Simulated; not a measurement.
# CHBGe (triplet): correlated methods under varied settings, part 2 of 2

Gaussian basis; the settings change from run to run. The steps go on from the part before.

### 9 BCCD(T) on UHF/cc-pVDZ

The input, in.yaml:

```yaml
crystal:
  periodic: [false, false, false]
  atoms:
    - {symbol: C, position_ang: [0.000000, -0.581256, 1.120016]}
    - {symbol: B, position_ang: [0.000000, 0.510830, 2.119260]}
    - {symbol: Ge, position_ang: [0.000000, 0.009671, -0.475467]}
    - {symbol: H, position_ang: [0.000000, 0.750227, -1.811225]}
basis:
  gaussian: {orbitals: cc-pVDZ}
magnetization: {spin_polarized: true, initial_magnetization: 2}
correlation: {method: bccd_t, electrons: outside_noble_gas}
output: {forces: true}
```

Started as:

```bash
> dft run in.yaml --threads 1 --pin off --events-out ev --progress --plain --max-ram 2393MiB
```

What it wrote:

```text
Functional definition: HF
  name "HF"
  cite "Fock, Z. Phys. 61, 126 (1930) doi:10.1007/BF01340294"
  parent pbe
  exchange = exact_x
  correlation = 0
637 factors; integrals over basis functions are off by at most 1.0e-3 eV
mean field evaluation 1: about -58180.2802 eV, gradient 2.1e1 eV
mean field evaluation 2: about -58180.3603 eV, gradient 2.1e1 eV
mean field evaluation 4: about -58183.4440 eV, gradient 3.1e0 eV
mean field evaluation 8: about -58183.6825 eV, gradient 3.3e-1 eV
mean field evaluation 16: about -58183.6883 eV, gradient 7.8e-6 eV
mean field evaluation 32: about -58182.1205 eV, gradient 1.1e0 eV
mean field evaluation 64: about -58182.8072 eV, gradient 8.1e0 eV
mean field evaluation 96: about -58181.5013 eV, gradient 1.8e-6 eV
mean field evaluation 128: about -58183.6826 eV, gradient 4.1e-1 eV
mean field evaluation 160: about -58183.6511 eV, gradient 1.7e0 eV
mean field evaluation 192: about -58180.2778 eV, gradient 1.9e1 eV
mean field evaluation 224: about -58176.9962 eV, gradient 1.5e1 eV
mean field evaluation 256: about -58183.6092 eV, gradient 2.6e-4 eV
mean field evaluation 288: about -58183.6851 eV, gradient 1.3e-1 eV
mean field evaluation 320: about -58181.5013 eV, gradient 5.2e-3 eV
mean field evaluation 352: about -58182.1508 eV, gradient 1.1e-3 eV
mean field evaluation 384: about -58182.3644 eV, gradient 9.9e-4 eV
mean field evaluation 416: about -58183.2889 eV, gradient 7.9e-1 eV
mean field evaluation 448: about -58183.2942 eV, gradient 8.0e-1 eV
mean field evaluation 480: about -58180.9605 eV, gradient 4.6e0 eV
mean field evaluation 512: about -58181.4029 eV, gradient 2.5e0 eV
mean field evaluation 544: about -58182.5131 eV, gradient 3.5e-1 eV
mean field evaluation 576: about -58182.4404 eV, gradient 1.1e0 eV
mean field evaluation 608: about -58180.3293 eV, gradient 1.7e-2 eV
mean field evaluation 640: about -58180.3149 eV, gradient 1.5e-2 eV
mean field evaluation 672: about -58182.4437 eV, gradient 1.1e0 eV
mean field evaluation 704: about -58177.9364 eV, gradient 1.6e1 eV
mean field evaluation 736: about -58182.1508 eV, gradient 6.6e-3 eV
mean field evaluation 768: about -58181.6520 eV, gradient 1.5e1 eV
mean field evaluation 800: about -58182.5510 eV, gradient 8.2e-1 eV
mean field evaluation 832: about -58182.3163 eV, gradient 1.2e0 eV
mean field evaluation 864: about -58180.4394 eV, gradient 6.8e-1 eV
mean field evaluation 896: about -58181.1259 eV, gradient 1.6e0 eV
mean field evaluation 928: about -58181.9267 eV, gradient 1.2e0 eV
mean field evaluation 960: about -58181.6888 eV, gradient 3.9e-1 eV
mean field evaluation 992: about -58181.6064 eV, gradient 1.4e0 eV
mean field evaluation 1024: about -58179.2762 eV, gradient 1.3e1 eV
mean field evaluation 1056: about -58179.1138 eV, gradient 6.4e0 eV
mean field -58183.88011863 eV, -2138.2181559093 hartree, gradient 2.7e-6 eV, S^2 2.579228; 25 other end points of the search recorded, 0 dependent functions left out
determinant -58183.88011863 eV, -2138.2181559093 hartree, with singles and doubles -58191.35503419 eV, -2138.4928539892 hartree
determinant -58183.68830937 eV, -2138.2111070491 hartree, with singles and doubles -58191.34023189 eV, -2138.4923100149 hartree
determinant -58183.60918132 eV, -2138.2081991467 hartree, with singles and doubles -58191.32969747 eV, -2138.4919228821 hartree
determinant -58182.46811041 eV, -2138.1662655641 hartree, with singles and doubles -58189.65255379 eV, -2138.4302889886 hartree
determinant -58182.36443995 eV, -2138.1624557450 hartree, with singles and doubles -58189.70740733 eV, -2138.4323048190 hartree
determinant -58182.35900909 eV, -2138.1622561648 hartree, with singles and doubles -58190.10857102 eV, -2138.4470473127 hartree
determinant -58182.31416136 eV, -2138.1606080408 hartree, with singles and doubles -58189.49544388 eV, -2138.4245153059 hartree
determinant -58182.15077440 eV, -2138.1546036810 hartree, with singles and doubles -58189.67566198 eV, -2138.4311381988 hartree
determinant -58181.50129105 eV, -2138.1307356081 hartree, with singles and doubles -58188.49990656 eV, -2138.3879299842 hartree
determinant -58181.37978933 eV, -2138.1262705021 hartree, with singles and doubles -58188.72826099 eV, -2138.3963218549 hartree
determinant -58180.46346302 eV, -2138.0925961313 hartree, with singles and doubles -58188.10567177 eV, -2138.3734421228 hartree
determinant -58183.88011863 eV, -2138.2181559093 hartree, with singles and doubles -58191.36594744 eV, -2138.4932550438 hartree
determinant -58183.68830937 eV, -2138.2111070491 hartree, with singles and doubles -58191.34157527 eV, -2138.4923593830 hartree
determinant -58183.60918132 eV, -2138.2081991467 hartree, with singles and doubles -58191.35915212 eV, -2138.4930053206 hartree
16 core orbitals not correlated: weight in the atoms' cores, before any rotation towards them, 0.998 or more for the frozen orbitals, at most 0.002 for the correlated occupied ones
reference -58183.68830937 eV, -2138.2111070491 hartree; 7, 5 occupied and 37, 39 virtual orbitals, 637 factors
second order -7.04409002 eV of doubles, -0.00000000 eV of singles
cycle   1  -7.61008898 eV  change    4.3e-2 eV  update   1.5e-2
cycle   2  -7.62030954 eV  change   -1.0e-2 eV  update   5.3e-3
cycle   3  -7.62095351 eV  change   -6.4e-4 eV  update   2.5e-3
cycle   4  -7.61843701 eV  change    2.5e-3 eV  update   1.4e-3
cycle   5  -7.61908602 eV  change   -6.5e-4 eV  update   8.6e-4
cycle   6  -7.61896156 eV  change    1.2e-4 eV  update   4.3e-4
cycle   7  -7.61879679 eV  change    1.6e-4 eV  update   2.7e-4
cycle   8  -7.61885065 eV  change   -5.4e-5 eV  update   1.7e-4
cycle   9  -7.61877972 eV  change    7.1e-5 eV  update   1.0e-4
cycle  10  -7.61878665 eV  change   -6.9e-6 eV  update   5.3e-5
cycle  11  -7.61879648 eV  change   -9.8e-6 eV  update   2.7e-5
cycle  12  -7.61879106 eV  change    5.4e-6 eV  update   1.6e-5
cycle  13  -7.61879393 eV  change   -2.9e-6 eV  update   9.0e-6
cycle  14  -7.61879506 eV  change   -1.1e-6 eV  update   5.9e-6
cycle  15  -7.61879596 eV  change   -9.0e-7 eV  update   3.7e-6
cycle  16  -7.61879684 eV  change   -8.8e-7 eV  update   2.5e-6
cycle  17  -7.61879648 eV  change    3.6e-7 eV  update   1.5e-6
cycle  18  -7.61879620 eV  change    2.8e-7 eV  update   1.0e-6
cycle  19  -7.61879641 eV  change   -2.1e-7 eV  update   6.2e-7
cycle  20  -7.61879618 eV  change    2.3e-7 eV  update   3.9e-7
cycle  21  -7.61879617 eV  change    5.5e-9 eV  update   2.4e-7
cycle  22  -7.61879631 eV  change   -1.3e-7 eV  update   1.5e-7
perturbative correction -0.54317278 eV, -0.0199612315 hartree
the calculation of the forces begins
mean field evaluation 1088: about -58183.5871 eV, gradient 4.1e-1 eV
Total energy: -58191.85027846 eV, -2138.5110538807 hartree
Atom 0 at     0.000000    -0.581256     1.120016 Å, force    -0.000000     0.201394     6.360602 eV/Å
Atom 1 at     0.000000     0.510830     2.119260 Å, force     0.000000    -1.142622    -1.855780 eV/Å
Atom 2 at     0.000000     0.009671    -0.475467 Å, force    -0.000000    -0.508873    -4.650978 eV/Å
Atom 3 at     0.000000     0.750227    -1.811225 Å, force     0.000000     1.450100     0.146157 eV/Å
Dipole moment:     0.000000     0.364527    -0.173050 e Å
```

It took 55 s on 1 thread of Arm Neoverse V1, shared host.

From the report: ⟨S²⟩ of the determinant 2.044 (pure triplet: 2.00); correlation -8.1620 eV; largest double amplitude 0.07.

### 10 CCSD(T) on UHF/6-31G*

in.yaml, as its differences from that of step 9:

```diff
@@ -8,5 +8,4 @@
 basis:
-  gaussian: {orbitals: cc-pVDZ}
+  gaussian: {orbitals: "6-31G*"}
 magnetization: {spin_polarized: true, initial_magnetization: 2}
-correlation: {method: bccd_t, electrons: outside_noble_gas}
-output: {forces: true}
+correlation: {method: ccsd_t, electrons: outside_noble_gas}
```

Same command.

What it wrote:

```text
Functional definition: HF
  name "HF"
  cite "Fock, Z. Phys. 61, 126 (1930) doi:10.1007/BF01340294"
  parent pbe
  exchange = exact_x
  correlation = 0
627 factors; integrals over basis functions are off by at most 6.3e-4 eV
mean field evaluation 1: about -58173.1985 eV, gradient 2.1e1 eV
mean field evaluation 2: about -58173.2244 eV, gradient 2.1e1 eV
mean field evaluation 4: about -58176.1517 eV, gradient 3.1e0 eV
mean field evaluation 8: about -58176.3755 eV, gradient 3.3e-1 eV
mean field evaluation 16: about -58176.3810 eV, gradient 2.6e-6 eV
mean field evaluation 32: about -58174.7720 eV, gradient 2.0e-1 eV
mean field evaluation 64: about -58170.8447 eV, gradient 1.7e1 eV
mean field evaluation 96: about -58176.3632 eV, gradient 4.9e-1 eV
mean field evaluation 128: about -58170.8447 eV, gradient 1.7e1 eV
mean field evaluation 160: about -58175.5608 eV, gradient 7.1e0 eV
mean field evaluation 192: about -58176.3721 eV, gradient 6.1e-1 eV
mean field evaluation 224: about -58176.2629 eV, gradient 1.4e0 eV
mean field evaluation 256: about -58176.1949 eV, gradient 8.5e-1 eV
mean field evaluation 288: about -58174.2134 eV, gradient 5.1e-1 eV
mean field evaluation 320: about -58174.7562 eV, gradient 2.4e-1 eV
mean field evaluation 352: about -58176.3426 eV, gradient 1.3e0 eV
mean field evaluation 384: about -58174.9823 eV, gradient 2.5e-2 eV
mean field evaluation 416: about -58174.7232 eV, gradient 2.3e0 eV
mean field evaluation 448: about -58173.7440 eV, gradient 5.7e0 eV
mean field evaluation 480: about -58175.7596 eV, gradient 2.3e0 eV
mean field evaluation 512: about -58174.2132 eV, gradient 3.4e0 eV
mean field evaluation 544: about -58175.1037 eV, gradient 1.2e0 eV
mean field evaluation 576: about -58175.0991 eV, gradient 2.2e0 eV
mean field evaluation 608: about -58171.6828 eV, gradient 1.3e1 eV
mean field evaluation 640: about -58174.7724 eV, gradient 5.0e-2 eV
mean field evaluation 672: about -58174.9823 eV, gradient 2.4e-2 eV
mean field evaluation 704: about -58176.6307 eV, gradient 2.9e-1 eV
mean field evaluation 736: about -58175.0994 eV, gradient 4.5e-1 eV
mean field evaluation 768: about -58175.0339 eV, gradient 3.9e-1 eV
mean field evaluation 800: about -58175.1424 eV, gradient 1.9e0 eV
mean field evaluation 832: about -58174.0172 eV, gradient 1.8e-2 eV
mean field evaluation 864: about -58174.4090 eV, gradient 1.7e-1 eV
mean field evaluation 896: about -58173.8434 eV, gradient 1.4e1 eV
mean field evaluation 928: about -58167.8410 eV, gradient 2.1e1 eV
mean field evaluation 960: about -58175.1261 eV, gradient 1.8e-4 eV
mean field -58176.64050922 eV, -2137.9521051704 hartree, gradient 2.7e-6 eV, S^2 2.657191; 24 other end points of the search recorded, 0 dependent functions left out
determinant -58176.64050922 eV, -2137.9521051704 hartree, with singles and doubles -58183.92991528 eV, -2138.2199859022 hartree
determinant -58176.38099354 eV, -2137.9425681452 hartree, with singles and doubles -58183.90426522 eV, -2138.2190432801 hartree
determinant -58176.30051811 eV, -2137.9396107276 hartree, with singles and doubles -58183.89647070 eV, -2138.2187568367 hartree
determinant -58175.12608171 eV, -2137.8964509862 hartree, with singles and doubles -58182.16368716 eV, -2138.1550782160 hartree
determinant -58175.06740604 eV, -2137.8942946952 hartree, with singles and doubles -58182.64385872 eV, -2138.1727241954 hartree
determinant -58174.98228950 eV, -2137.8911667197 hartree, with singles and doubles -58182.20689010 eV, -2138.1566658948 hartree
determinant -58174.77374414 eV, -2137.8835028192 hartree, with singles and doubles -58182.19032381 eV, -2138.1560570951 hartree
determinant -58174.23040683 eV, -2137.8635355415 hartree, with singles and doubles -58181.09555260 eV, -2138.1158249950 hartree
determinant -58174.01720435 eV, -2137.8557004947 hartree, with singles and doubles -58181.18095511 eV, -2138.1189634795 hartree
determinant -58173.56344801 eV, -2137.8390252567 hartree, with singles and doubles -58180.44530608 eV, -2138.0919288763 hartree
determinant -58176.64050922 eV, -2137.9521051704 hartree, with singles and doubles -58183.94188406 eV, -2138.2204257470 hartree
determinant -58176.38099354 eV, -2137.9425681452 hartree, with singles and doubles -58183.90604072 eV, -2138.2191085285 hartree
determinant -58176.30051811 eV, -2137.9396107276 hartree, with singles and doubles -58183.93507986 eV, -2138.2201756971 hartree
16 core orbitals not correlated: weight in the atoms' cores, before any rotation towards them, 0.998 or more for the frozen orbitals, at most 0.001 for the correlated occupied ones
reference -58176.38099354 eV, -2137.9425681452 hartree; 7, 5 occupied and 44, 46 virtual orbitals, 627 factors
second order -6.95337026 eV of doubles, -0.00000000 eV of singles
cycle   1  -7.52504493 eV  change    2.3e-6 eV  update   2.6e-6
perturbative correction -0.52408804 eV, -0.0192598801 hartree
Total energy: -58184.43012651 eV, -2138.2383683259 hartree
```

Wall time 55 s (1 thread of Arm Neoverse V1, shared host).

From the report: ⟨S²⟩ of the determinant 2.046 (pure triplet: 2.00); correlation -8.0491 eV; T1 0.028; largest double amplitude 0.08.

### 11 All runs side by side

```
                                                                level         correlated  functions  energy (eV)    time
                                              BCCD(T) on ROHF/cc-pVDZ  outside noble gas         60  -58191.8479   2.4 s
                                                   MP2 on UHF/cc-pVDZ            valence         60  -58190.7399    10 s
CASSCF(8,6)/STO-3G (lowest root of an average, beside a point charge)                            29  -57519.5178   2.9 s
                                                       HF (UHF)/6-31G                            49  -58174.1122  0.48 s
                                                BCCD on ROHF/def2-SVP  outside noble gas         65  -58183.5020    40 s
                                                        CISD/def2-SVP  outside noble gas         65  -58182.6490    11 s
                                                           CISD/6-31G  outside noble gas         49  -58179.0879    10 s
                                               BCCD(T) on UHF/cc-pVDZ  outside noble gas         60  -58191.8503    55 s
                                                CCSD(T) on UHF/6-31G*  outside noble gas         67  -58184.4301    55 s
```

### 12 Results

The summary covers parts 1 to 2.

| quantity | value |
| --- | --- |
| runs | 9 |
| quickest | HF (UHF)/6-31G, 0.48 s |
| slowest | BCCD(T) on UHF/cc-pVDZ, 55 s |

**Reading.** Total energies in different bases, with other cores or another treatment of relativity can't be set against each other. «valence» and «outside noble gas» are the program's key words; the logs give how many orbitals each freezes, and for Ga to Kr the 3d shell needn't follow the word's plain sense. BCCD(T) on UHF/cc-pVDZ took 114 times as long as HF (UHF)/6-31G; the jobs differ in more than the method.
